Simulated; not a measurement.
**HgSe: response to strain**

Aim: deform HgSe (equal xx and yy strain of -2 %) and compute stress, forces and field gradients with LAPW, PAW and all-electron datasets made for the crystal.

Method: DFT PBE, scalar-relativistic.

### 1 The system as given

Symmetry: F-43m, No. 216, cubic system. Conventional cell: a = 6.072 Å, b = 6.072 Å, c = 6.072 Å, α = 90.00°, β = 90.00°, γ = 90.00°. Hg (site symmetry -43m) is surrounded by 4 Se at 2.63 Å. Se (site symmetry -43m) has 4 Hg at 2.63 Å as nearest neighbours.

As a file:

```cif
data_structure
_symmetry_space_group_name_H-M 'F-43m'
_symmetry_Int_Tables_number 216
_cell_length_a 6.0720
_cell_length_b 6.0720
_cell_length_c 6.0720
_cell_angle_alpha 90.000
_cell_angle_beta 90.000
_cell_angle_gamma 90.000
_cell_volume 223.87
loop_
_atom_site_label
_atom_site_type_symbol
_atom_site_symmetry_multiplicity
_atom_site_Wyckoff_symbol
_atom_site_fract_x
_atom_site_fract_y
_atom_site_fract_z
_atom_site_occupancy
Hg1 Hg 4 a 0.00000 0.00000 0.00000 1
Se1 Se 4 c 0.25000 0.25000 0.25000 1
```

The file gives the conventional cell by its symmetry; the runs use the cell typed in the input.

Atoms are numbered in the order of the input: Hg1, Se2.

### 2 The deformed structure

Space group F-43m before, I-4m2 after.

### 3 All-electron LAPW

The input, input.yaml:

```yaml
crystal:
  lattice:
    - [0.0, 2.97528, 3.036]
    - [2.97528, 0.0, 3.036]
    - [2.97528, 2.97528, 0.0]
  atoms:
    - { symbol: Hg, position: [0.0, 0.0, 0.0] }
    - { symbol: Se, position: [0.75, 0.75, 0.75] }
kpoints:
  mp_grid: { grid: [8, 8, 8] }
  band_path:
    path:
      - [0.0, 0.0, 0.0]
      - [0.5, 0.0, 0.5]
      - [0.75, 0.25, 0.5]
      - [0.5, 0.5, 0.5]
      - [0.0, 0.0, 0.0]
      - [0.5, 0.5, 0.0]
      - [0.62995, 0.62995, 0.2599]
      - [0.37005, 0.37005, 0.7401]
      - [0.0, 0.0, 0.0]
    npoints: 5
scf:
  occupations: { method: fermi_dirac, width: 0.01 }
hamiltonian:
  xc: pbe
  pseudopotentials: { kind: all_electron, lapw: { basis_error: 0.0005 } }
output:
  forces: true
  stress: true
  eigenvalues: true
```

The run is started by

```console
> dft run input.yaml --threads 1 --pin off --max-ram 3072MiB --backend cpu --events-out ev --progress --plain --runs-dir out
```

### 4 PAW on the default files

The input, input.yaml:

```yaml
crystal:
  lattice:
    - [0.0, 2.97528, 3.036]
    - [2.97528, 0.0, 3.036]
    - [2.97528, 2.97528, 0.0]
  atoms:
    - { symbol: Hg, position: [0.0, 0.0, 0.0] }
    - { symbol: Se, position: [0.75, 0.75, 0.75] }
kpoints:
  mp_grid: { grid: [8, 8, 8] }
scf:
  occupations: { method: fermi_dirac, width: 0.01 }
hamiltonian:
  xc: pbe
  pseudopotentials: { kind: paw }
output:
  forces: true
  stress: true
  eigenvalues: true
  efg: { contact_densities: true }
```

### 5 Datasets made for this crystal

Changes to input.yaml since step 4:

```diff
@@ -14,3 +14,3 @@
   xc: pbe
-  pseudopotentials: { kind: paw }
+  pseudopotentials: { kind: all_electron, datasets: crystal }
 output:
```

(Steps that only read results are left out.)

Before running it: what results should come out? Wanted: pressure; largest shear or deviatoric stress.

As calculated:

| quantity | value |
| --- | --- |
| pressure | LAPW 7.83, PAW 7.82, crystal datasets 7.83 GPa |
| largest shear or deviatoric stress (LAPW) | 0.08 GPa |

What this shows: The largest part of the stress beyond the pressure is 0.08 GPa in size, in the zz component; the atoms are carried along and not relaxed. No run of the undeformed cell stands beside it, so the pressure holds what the given cell had before the change. PAW: stress within 0.01 GPa of LAPW. Crystal datasets: stress within 0.01 GPa of LAPW. Spin-orbit coupling is left out, though the cell holds Hg; in elements this heavy it can shift bands and gaps by tenths of an eV.

Timing: 3 timed runs behind this (inputs of 2 atoms) needed 8.2 to 76 s of wall time each, on one thread of Arm Neoverse V1. The hosts were shared, so the times are rough. The program was a development build.
